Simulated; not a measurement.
# TiBe2 (Fd-3m): test of the smearing width in Python

Wanted for TiBe2 (Fd-3m): a test of the smearing width.

All numbers are computed with an electronic-structure code, driven from Python. Level of theory: DFT PBE, plane waves, PAW.

## 1. The system

Symmetry: Fd-3m, No. 227, cubic system. The conventional cell has a = 6.438 Å, b = 6.438 Å, c = 6.438 Å, α = 90.00°, β = 90.00°, γ = 90.00°. Around Ti (site symmetry -43m) lie 12 Be at 2.67 Å and 4 Ti at 2.79 Å. Be (site symmetry -3m) is surrounded by 6 Be at 2.28 Å.

No structure file is read: the coordinates are typed or built in the script.

## 2. Script

smear.py

```python
import warnings

import dft as az
import numpy as np


def main() -> None:
    warnings.simplefilter("ignore", az.DeckWarning)

    vectors = np.array([
        [0.0, 3.21886, 3.21886],
        [3.21886, 0.0, 3.21886],
        [3.21886, 3.21886, 0.0],
    ])
    crystal = (
        az.Lattice.of(vectors)
        .atom("Ti", (0.25, 0.25, 0.25))
        .atom("Ti", (0.0, 0.0, 0.0))
        .atom("Be", (0.625, 0.125, 0.625))
        .atom("Be", (0.625, 0.625, 0.125))
        .atom("Be", (0.125, 0.625, 0.625))
        .atom("Be", (0.625, 0.625, 0.625))
    )

    base = crystal.calculation()
    base = base.functional("PBE").basis(320)
    base = base.kpoints(8, center="monkhorst-pack")
    base = base.mixing("broyden", ndim=4, beta=0.4)
    base = base.scf(max_iterations=100)

    rows = []
    for value in [0.25, 0.15, 0.1, 0.05, 0.025]:
        summary = base.occupations("cold", width=value).run().report
        rows.append((value, summary["free_energy_ev"] / len(summary["lattice"]["sites"]), summary["n_iterations"], summary["n_kpoints"]))

    print("  width (eV)   F/atom (eV)    iterations      k-points")
    for row in rows:
        print(f"{str(row[0]):>12s}  {row[1]:12.5f}  {row[2]:12d}  {row[3]:12d}")

    for row in rows[:-1]:
        shift = 1000 * (row[1] - rows[-1][1])
        print(f"{row[0]}: {shift:+.2f} meV/atom" + ("  (within 5 meV)" if abs(shift) < 5 else ""))


if __name__ == "__main__":
    main()
```

## 3. The input behind the calls

The package turns the script's settings into the engine's input (first run):

```yaml
crystal:
  lattice:
    - [0.0, 3.21886, 3.21886]
    - [3.21886, 0.0, 3.21886]
    - [3.21886, 3.21886, 0.0]
  atoms:
    - { symbol: Ti, position: [0.25, 0.25, 0.25] }
    - { symbol: Ti, position: [0.0, 0.0, 0.0] }
    - { symbol: Be, position: [0.625, 0.125, 0.625] }
    - { symbol: Be, position: [0.625, 0.625, 0.125] }
    - { symbol: Be, position: [0.125, 0.625, 0.625] }
    - { symbol: Be, position: [0.625, 0.625, 0.625] }
basis:
  ecutwfc: 320.0
kpoints:
  mp_grid:
    grid: [8, 8, 8]
    shift: [0.5, 0.5, 0.5]
hamiltonian:
  xc: pbe
scf:
  max_iter: 100
  mixing:
    algorithm: broyden
    beta: 0.4
    ndim: 4
  occupations:
    method: cold
    width: 0.25
```

## 4. The run

Run with:

```
> python smear.py
```

Log:

```text
  width (eV)   F/atom (eV)    iterations      k-points
        0.25    -895.21330             7            60
        0.15    -895.21072             7            60
         0.1    -895.21056             8            60
        0.05    -895.21061             7            60
       0.025    -895.21057             8            60
0.25: -2.74 meV/atom  (within 5 meV)
0.15: -0.15 meV/atom  (within 5 meV)
0.1: +0.01 meV/atom  (within 5 meV)
0.05: -0.04 meV/atom  (within 5 meV)
```

Run time: 15 s. Hardware: 1 thread, shared host.

## 5. Inputs of later runs

The engine's inputs for some of the other runs:

Run 2, against run 1:

```diff
@@ -29 +29 @@
-    width: 0.25
+    width: 0.15
```

Run 3, against run 1:

```diff
@@ -29 +29 @@
-    width: 0.25
+    width: 0.1
```

Run 4, against run 1:

```diff
@@ -29 +29 @@
-    width: 0.25
+    width: 0.05
```

Lines on the test bed's own set-up are left out of the output.

## 6. What each run gave

One row for each of the 5 runs:

```
run  width (eV)  energy from run 5 (meV/atom)  the same at zero width (meV/atom)  SCF cycles  CPU time (s)
  1        0.25                         -2.74                               0.41           7           2.7
  2        0.15                         -0.15                               0.41           7           2.6
  3         0.1                          0.01                              -0.08           8             3
  4        0.05                         -0.04                               0.02           7           2.4
  5       0.025                          0.00                               0.00           8           2.8
```

Energies are free energies F = E - TS of the smeared occupations. 

## 7. Outcome

| quantity | value |
| --- | --- |
| runs compared | 5 |
| last run but one, from the last | -0.04 meV/atom |
| within 5 meV/atom of the last run from | 0.25 |

In words: Runs 1, 2, 3, 4, 5: each has a cutoff under the recommended one, so what rests on them isn't a property of the system. Going from 0.025 to 0.25 eV changes F by -2.7 meV an atom. Caveats:
- The cutoff lies under the one recommended for these potentials.
- The mesh is modest for a metal, so energies can be off by several to tens of meV an atom and pressures by half a GPa or more; differences at equal mesh fare better.
- The mesh has less symmetry than the crystal, which the program warned of.
- The narrowest width needs the finest mesh, so the last row is no converged reference.
- The structure comes from a database of computed cells and needn't be a stable or known phase.
